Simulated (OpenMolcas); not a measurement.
**Au⁶⁺ among point charges: CASSCF and CASPT2 levels and susceptibility**

Aim: the splitting of the states of Au⁶⁺ in the field of 4 point charges, its lowest levels with spin-orbit coupling and its magnetic susceptibility.

The numbers are computed with OpenMolcas 26.06 (state-averaged CASSCF and CASPT2, spin-orbit coupling by RASSI with atomic mean-field integrals), except any that are marked as measured or tabulated.

## (1) What is computed

* Species: Au⁶⁺ (gold, Z = 79, 73 electrons)
* Basis: ANO-RCC-VDZP [7s6p4d2f], 59 functions
* Scalar Hamiltonian: DKH2, point nucleus
* Inactive shells: 1s 2s 2p 3s 3p 3d 4s 4p 4d 4f 5s 5p
* Active space: 5 electrons in 5 orbitals (5d)
* Some configurations of this space: 5d⁵
* Orbitals: optimised for each spin and parity, averaged over all roots

Outer shells as boxes (Hund's rule):

5d5
```
5d [↑ ][↑ ][↑ ][↑ ][↑ ]
```

The ion sits among 4 point charges of -2.5 e arranged as a tetrahedron (Td), 2.14 Å from the ion.

The work runs as a chain of OpenMolcas steps in one folder; each step below is one input file. Labels, J, g values, rates, χT and fits are worked out afterwards by a script from the matrices that RASSI stores.

## (2) One- and two-electron integrals

Contents of a.inp:

```
&GATEWAY
Coord
1

Au 0.0 0.0 0.0
Basis=ANO-RCC-VDZP
Group=NoSym
NoMove
AngMom=0.0 0.0 0.0
AMFI
XField
4 Angstrom 0
1.235530 1.235530 1.235530 -2.500000
1.235530 -1.235530 -1.235530 -2.500000
-1.235530 1.235530 -1.235530 -2.500000
-1.235530 -1.235530 1.235530 -2.500000
&SEWARD
```

The run is started by

```console
> OMP_NUM_THREADS=1 MOLCAS_MEM=1689 MOLCAS_PROJECT=a pymolcas a.inp > a.log
```

Log:

```text
Basis set label: AU.ANO-RCC...7S6P4D2F.

      Electronic valence basis set:
      ------------------
      Associated Effective Charge  79.000000 au
      Associated Actual Charge     79.000000 au
      Nuclear Model: Point charge

      Shell  nPrim  nBasis  Cartesian Spherical Contaminant
         s      24       7        X
         p      21       6        X
         d      15       4                 X
         f      11       2                 X
                  Relativistic Douglas-Kroll-Hess integrals:
                    - DKH order of Hamiltonian: 2
                    - DKH order of Properties : 0
                  Atomic mean-field integrals
```

## (3) Reference wave functions, sextets, 1 root

Contents of a.inp:

```
&RASSCF
FileOrb=start.orb
Symmetry=1
Spin=6
nActEl=5 0 0
Inactive=34
Ras2=5
CIRoot=1 1 1
SDav=1
CIMx=300
Iter=120 100
PrWF=0.3
OrbListing=Nothing
MaxOrb=0
>>> COPY $Project.JobIph JOB001
```

start.orb holds the contracted functions of the basis, ordered by shell, or the orbitals of the step before.

Log:

```text
Wave function specifications:
      -----------------------------

      Number of closed shell electrons          68
      Number of electrons in active shells       5
      Max number of holes in RAS1 space          0
      Max nr of electrons in RAS3 space          0
      Number of inactive orbitals               34
      Number of active orbitals                  5
      Number of secondary orbitals              20
      Spin quantum number                      2.5
      State symmetry                             1
Orbital specifications:
      -----------------------

      Symmetry species                           1
                                                 a
      Frozen orbitals                            0
      Inactive orbitals                         34
      Active orbitals                            5
      RAS1 orbitals                              0
      RAS2 orbitals                              5
      RAS3 orbitals                              0
      Secondary orbitals                        20
      Deleted orbitals                           0
      Number of basis functions                 59
      Number of CSFs                             1
      Number of root(s) required                 1
      Iter CI   SX   CI       RASSCF       Energy    max ROT     max BLB   max BLB  Level Ln srch  Step   QN
          iter iter root      energy       change     param      element    value   shift minimum  type update
 Nr of preliminary CI iterations:   1
      Total energies have been shifted. Add               -18000.00 au
        1   1    7    1  -998.78150629    0.00E+00   2.28E-01*  36  49 1  6.46E-01*  0.00   0.00    SX    NO
        2   1    6    1  -999.75525453   -9.74E-01*  3.81E-02   27  56 1 -1.27E-01*  0.00   0.00    SX    NO
        3   1    6    1  -999.78394103   -2.87E-02*  1.12E-03   16  45 1  1.24E-02*  0.00   0.00    SX    NO
        4   1    5    1  -999.78402901   -8.80E-05* -2.16E-04   34  47 1  1.61E-03*  0.00   0.00    SX    NO
        5   1    5    1  -999.78403111   -2.10E-06*  8.20E-05   25  54 1  3.64E-04*  0.00   0.80    QN   YES
        6   1    3    1  -999.78403129   -1.77E-07*  2.54E-06   25  54 1  1.03E-05   0.00   1.01    QN   YES
        7   1    2    1  -999.78403129   -1.89E-10   2.03E-07   33  43 1 -7.32E-07   0.00   1.19    QN   YES
      Convergence after  7 iterations
        8   1    2    1  -999.78403129   -3.64E-11   2.03E-07   34  47 1 -4.30E-08   0.00   1.19    QN   YES
      Natural orbitals and occupation numbers for root  1
      sym 1:   1.000000   1.000000   1.000000   1.000000   1.000000
::    RASSCF root number  1 Total energy: -18999.78403129
```

## (4) Reference wave functions, quartets, 24 roots

Contents of a.inp:

```
&RASSCF
FileOrb=start.orb
Symmetry=1
Spin=4
nActEl=5 0 0
Inactive=34
Ras2=5
CIRoot=24 24 1
SDav=24
CIMx=300
Iter=120 100
PrWF=0.3
OrbListing=Nothing
MaxOrb=0
>>> COPY $Project.JobIph JOB002
```

Log, cut to the lines that bear on the results:

```text
[...]
      Number of active orbitals                  5
[...]
      Spin quantum number                      1.5
[...]
      Active orbitals                            5
[...]
      Number of CSFs                            24
      Number of root(s) required                24
[...]
      Convergence after  7 iterations
[...]
      Natural orbitals and occupation numbers for root  1
      sym 1:   1.308887   0.694103   1.220189   0.777690   0.999132
      Natural orbitals and occupation numbers for root  2
      sym 1:   0.886663   1.413248   1.115389   0.598406   0.986294
      Natural orbitals and occupation numbers for root  3
      sym 1:   0.854492   0.621102   1.384189   0.995467   1.144750
::    RASSCF root number  1 Total energy: -18999.64045251
::    RASSCF root number  2 Total energy: -18999.64045251
::    RASSCF root number  3 Total energy: -18999.64045251
[...]
::    RASSCF root number 21 Total energy: -18999.54155622
::    RASSCF root number 22 Total energy: -18999.54098263
::    RASSCF root number 23 Total energy: -18999.54098263
::    RASSCF root number 24 Total energy: -18999.54098263
```

## (5) CASSCF: doublets, 75 roots

Contents of a.inp:

```
&RASSCF
FileOrb=start.orb
Symmetry=1
Spin=2
nActEl=5 0 0
Inactive=34
Ras2=5
CIRoot=75 75 1
SDav=75
CIMx=300
Iter=120 100
PrWF=0.3
OrbListing=Nothing
MaxOrb=0
>>> COPY $Project.JobIph JOB003
```

The run is started by

```console
> OMP_NUM_THREADS=1 MOLCAS_MEM=1689 MOLCAS_PROJECT=a pymolcas a.inp > a.log
```

Log, cut to the lines that bear on the results:

```text
[...]
      Number of active orbitals                  5
[...]
      Spin quantum number                      0.5
[...]
      Active orbitals                            5
[...]
      Number of CSFs                            75
      Number of root(s) required                75
[...]
      Convergence after  6 iterations
[...]
      Natural orbitals and occupation numbers for root  1
      sym 1:   1.332186   0.658744   1.385302   0.665004   0.958764
      Natural orbitals and occupation numbers for root  2
      sym 1:   1.387886   0.675339   1.321844   0.944476   0.670454
      Natural orbitals and occupation numbers for root  3
      sym 1:   1.386805   0.949791   1.325893   0.672582   0.664929
::    RASSCF root number  1 Total energy: -18999.57718268
::    RASSCF root number  2 Total energy: -18999.57718268
::    RASSCF root number  3 Total energy: -18999.57718268
[...]
::    RASSCF root number 27 Total energy: -18999.52672124
::    RASSCF root number 28 Total energy: -18999.52672124
::    RASSCF root number 29 Total energy: -18999.52637119
::    RASSCF root number 30 Total energy: -18999.52637119
```

## (6) RASSI: spin-orbit coupling between the states

Contents of a.inp:

```
&RASSI
NrOfJobIphs=3 1 24 75
1
1 2 3 4 5 6 7 8 9 10 11 12 13 14 15 16 17 18 19 20 21 22 23 24
1 2 3 4 5 6 7 8 9 10 11 12 13 14 15 16 17 18 19 20 21 22 23 24 25 26 27
28 29 30 31 32 33 34 35 36 37 38 39 40 41 42 43 44 45 46 47 48 49 50 51
52 53 54 55 56 57 58 59 60 61 62 63 64 65 66 67 68 69 70 71 72 73 74 75
IphNames
JOB001
JOB002
JOB003
EJob
SpinOrbit
DIPRint=1.0
SOCoupling=1000.0
Subsets=2
Property=9
'ANGMOM' 1 'ANGMOM' 2 'ANGMOM' 3 'MLTPL  1' 1 'MLTPL  1' 2 'MLTPL  1' 3
'AMFI' 1 'AMFI' 2 'AMFI' 3
SOProperty=3
'ANGMOM' 1 'ANGMOM' 2 'ANGMOM' 3
```

Log:

```text
SPIN-FREE ENERGIES:
  (Shifted by EMIN (a.u.) =     -18999.7840312903)

 SF State       Relative EMIN(au)   Rel lowest level(eV)    D:o, cm**(-1)      L_eff

     1             0.0000000000        0.0000000000              0.0000         0.0
     2             0.1435787835        3.9069777343          31511.9006         3.8
     3             0.1435787835        3.9069777343          31511.9006         3.8
     4             0.1435787835        3.9069777343          31511.9006         3.8
     5             0.1457348475        3.9656472244          31985.1019         4.0
     6             0.1457348475        3.9656472244          31985.1019         4.0
     7             0.1457348475        3.9656472244          31985.1019         4.0
     8             0.1460461506        3.9741182139          32053.4251         4.0
     9             0.1461685302        3.9774483335          32080.2843         4.0
    10             0.1461685302        3.9774483335          32080.2843         4.0
    11             0.1738022871        4.7294011659          38145.1929         1.4
    12             0.1738022871        4.7294011659          38145.1929         1.4
    13             0.1738022871        4.7294011659          38145.1929         1.4
    14             0.1783447334        4.8530074264          39142.1446         2.0
    15             0.1783447334        4.8530074264          39142.1446         2.0
    16             0.1783447334        4.8530074264          39142.1446         2.0
    17             0.1790774016        4.8729443430          39302.9467         2.0
    18             0.1790774016        4.8729443430          39302.9467         2.0
    26             0.2068486100        5.6286374200          45398.0224         5.9
    27             0.2068486100        5.6286374200          45398.0224         5.9
    28             0.2068486100        5.6286374200          45398.0224         5.9
    29             0.2082260069        5.6661183007          45700.3261         5.9
    30             0.2083677703        5.6699758782          45731.4396         5.9
    31             0.2083677703        5.6699758782          45731.4396         5.9
    32             0.2083677703        5.6699758782          45731.4396         5.9
    33             0.2092604430        5.6942667405          45927.3586         5.9
    34             0.2092604430        5.6942667405          45927.3586         5.9
    35             0.2092604430        5.6942667405          45927.3586         5.9
    36             0.2097567387        5.7077716354          46036.2829         6.0
    37             0.2097567387        5.7077716354          46036.2829         6.0
    38             0.2099232428        5.7123024424          46072.8263         6.0
    39             0.2329545113        6.3390151855          51127.6055         2.7
    40             0.2329545113        6.3390151855          51127.6055         2.7
    41             0.2329545113        6.3390151855          51127.6055         2.7
    42             0.2380552137        6.4778123687          52247.0803         2.3
    43             0.2380552137        6.4778123687          52247.0803         2.3
    19             0.2415346662        6.5724930928          53010.7318         3.0
    20             0.2424750658        6.5980826703          53217.1257         3.0
    21             0.2424750658        6.5980826703          53217.1257         3.0
    22             0.2424750658        6.5980826703          53217.1257         3.0
Eigenvalues of complex Hamiltonian:
   -----------------------------------
  (Shifted by EMIN (a.u.) =     -18999.7840312903)

 SO State       Relative EMIN(au)   Rel lowest level(eV)    D:o, cm**(-1)     J-value

     1            -0.0342199747        0.0000000000              0.0000         1.7
     2            -0.0342199747        0.0000000000              0.0000         2.0
     3            -0.0342199747        0.0000000000              0.0000         2.0
     4            -0.0342199747        0.0000000000              0.0000         2.1
     5            -0.0339672450        0.0068771233             55.4677         2.0
     6            -0.0339672450        0.0068771233             55.4677         2.0
     7             0.0647927282        2.6942729021          21730.7765         1.7
     8             0.0647927282        2.6942729021          21730.7765         1.7
     9             0.0647927282        2.6942729020          21730.7765         2.2
    10             0.0647927282        2.6942729020          21730.7765         2.2
    11             0.0710857143        2.8655137769          23111.9273         2.0
    12             0.0710857143        2.8655137769          23111.9273         2.0
    13             0.1057088345        3.8076568736          30710.8238         2.8
    14             0.1057088345        3.8076568736          30710.8238         2.8
    15             0.1063780163        3.8258662383          30857.6922         2.7
    16             0.1063780163        3.8258662383          30857.6922         2.8
    17             0.1063780163        3.8258662383          30857.6922         2.7
    18             0.1063780163        3.8258662383          30857.6922         2.8
    19             0.1077566646        3.8633811693          31160.2706         2.7
    20             0.1077566646        3.8633811693          31160.2706         2.7
    21             0.1110750495        3.9536790233          31888.5719         2.8
    22             0.1110750495        3.9536790233          31888.5719         2.8
    23             0.1110750496        3.9536790234          31888.5719         2.8
    24             0.1110750496        3.9536790234          31888.5719         2.8
    25             0.1139686106        4.0324168321          32523.6351         4.4
    26             0.1139686106        4.0324168321          32523.6351         4.4
    27             0.1141539217        4.0374594027          32564.3062         4.2
    28             0.1141539217        4.0374594027          32564.3062         4.4
    29             0.1141539217        4.0374594027          32564.3062         4.3
    30             0.1141539217        4.0374594027          32564.3062         4.3
    31             0.1143539337        4.0429020059          32608.2038         4.1
    32             0.1143539337        4.0429020059          32608.2038         4.1
    33             0.1175598469        4.1301393485          33311.8204         3.8
    34             0.1175598469        4.1301393486          33311.8204         3.2
    35             0.1175598469        4.1301393485          33311.8204         3.8
    36             0.1175598469        4.1301393486          33311.8204         3.3
    37             0.1204711854        4.2093609049          33950.7853         2.5
    38             0.1204711854        4.2093609049          33950.7853         2.5
    39             0.1211132558        4.2268325316          34091.7035         3.5
    40             0.1211132558        4.2268325316          34091.7035         3.5
    41             0.1217756924        4.2448583503          34237.0915         3.1
Weights of the five most important spin-orbit-free states for each spin-orbit state.

 SO State  Total energy (au)           Spin-free states, spin, and weights
 -------------------------------------------------------------------------------------------------------
    1        -0.034220       1 2.5  0.7912   12 1.5  0.0529   13 1.5  0.0523   11 1.5  0.0429   42 0.5  0.0075
    2        -0.034220       1 2.5  0.7912   13 1.5  0.0561   11 1.5  0.0467   12 1.5  0.0453    2 1.5  0.0072
    3        -0.034220       1 2.5  0.7912   12 1.5  0.0599   11 1.5  0.0461   13 1.5  0.0420    3 1.5  0.0077
    4        -0.034220       1 2.5  0.7912   11 1.5  0.0617   13 1.5  0.0470   12 1.5  0.0394    4 1.5  0.0072
    5        -0.033967       1 2.5  0.7969   11 1.5  0.0500   12 1.5  0.0500   13 1.5  0.0500   17 1.5  0.0058
    6        -0.033967       1 2.5  0.7969   13 1.5  0.0500   11 1.5  0.0500   12 1.5  0.0500   17 1.5  0.0058
    7         0.064793       1 2.5  0.0861   46 0.5  0.0707   42 0.5  0.0693    3 1.5  0.0681   41 0.5  0.0652
    8         0.064793       1 2.5  0.0861   46 0.5  0.0704    3 1.5  0.0695   42 0.5  0.0681   41 0.5  0.0625
    9         0.064793       1 2.5  0.0861    4 1.5  0.0702   43 0.5  0.0693   39 0.5  0.0678   45 0.5  0.0645
   10         0.064793       1 2.5  0.0861    4 1.5  0.0709   43 0.5  0.0681   39 0.5  0.0673   45 0.5  0.0619
   11         0.071086      47 0.5  0.0863    1 2.5  0.0787   50 0.5  0.0631   49 0.5  0.0631   48 0.5  0.0631
   12         0.071086      47 0.5  0.0863    1 2.5  0.0787   50 0.5  0.0631   49 0.5  0.0631   48 0.5  0.0631
```

Time for these steps: 22 s (1 thread of Arm Neoverse V2, shared host).

Spin-free states, with their symmetry labels:

```csv
state,degeneracy,E (cm-1),free-ion L (%)
6A1,1,0,S (100)
4T1,3,31512,G (92)
4T2,3,31985,G (100)
4A1,1,32053,G (100)
4E,2,32080,G (100)
4T1,3,38145,P (92)
4T2,3,39142,D (99)
4E,2,39303,D (100)
2T2,3,45398,I (93)
2A2,1,45700,I (95)
2T1,3,45731,I (97)
2T2,3,45927,I (98)
2E,2,46036,I (99)
2A1,1,46073,I (100)
2T2,3,51128,D (67)
2E,2,52247,D (93)
4A2,1,53011,F (100)
4T1,3,53217,F (100)
4T2,3,53343,F (98)
2T1,3,53537,F (92)
2A2,1,53979,F (95)
2T2,3,54344,F (57)
2T1,3,56473,H (80)
2E,2,56550,H (54)
```

With spin-orbit coupling:

```tsv
E (cm-1)	Degeneracy	Label	2S+1	g
0.0	4	Γ8	6	
55.5	2	Γ7	6	3.18 3.18 3.18
21731	4	Γ8	4	
23112	2	Γ7	4	1.68 1.68 1.68
30711	2	Γ6	4	2.31 2.31 2.31
30858	4	Γ8	4	
31160	2	Γ7	4	2.72 2.72 2.72
31889	4	Γ8	4	
32524	2	Γ6	4	4.36 4.36 4.36
32564	4	Γ8	4	
32608	2	Γ7	4	3.82 3.82 3.82
33312	4	Γ8	4	
33951	2	Γ7	4	1.84 1.84 1.84
34092	2	Γ6	4	3.91 3.91 3.91
34237	4	Γ8	4	
34769	4	Γ8	4	
35307	4	Γ8	4	
37902	2	Γ6	4	1.88 1.88 1.88
41860	2	Γ7	4	3.77 3.77 3.77
42916	4	Γ8	4	
43563	2	Γ6	4	2.97 2.97 2.97
45179	2	Γ7	4	2.07 2.07 2.07
45191	4	Γ8	4	
47940	4	Γ8	2
```

The table of states holds 24 of 43 computed; the rest, higher up, is left out. Principal g values are given for doublets only; a zero marks a field direction without first-order Zeeman splitting.

Powder χT (cm³ K/mol): 2.52 at 2 K, 2.64 at 5 K, 2.83 at 10 K, 3.17 at 20 K, 3.68 at 50 K, 3.87 at 100 K, 3.92 at 150 K, 3.94 at 200 K, 3.95 at 250 K, 3.95 at 300 K.

A ligand-field fit to the states below 45000 cm-1 gives 10Dq = -1975 cm-1, B = 1035 cm-1 and C = 4342 cm-1 (C/B = 4.20), with a deviation of 8 cm-1.

Orbitals of the lowest block (energies include the constant potential of the surroundings):

```csv
shell,space,energy (hartree),mean occupation,⟨r²⟩ (bohr²)
1s,inactive,-2976.7915,2.000,0.000362
2s,inactive,-531.9121,2.000,0.00591
2p,inactive,-462.4262,6.000,0.00497
3s,inactive,-128.6960,2.000,0.0385
3p,inactive,-108.0662,6.000,0.0394
3d,inactive,-84.8528,10.000,0.0329
4s,inactive,-29.9054,2.000,0.187
4p,inactive,-22.9815,6.000,0.212
4d,inactive,-14.2615,10.000,0.242
4f,inactive,-4.6003,14.000,0.293
5s,inactive,-5.3810,2.000,0.974
5p,inactive,-3.3602,6.000,1.22
5d,RAS2,,5.000,1.90
```

(Continued in part 2 of 2.)
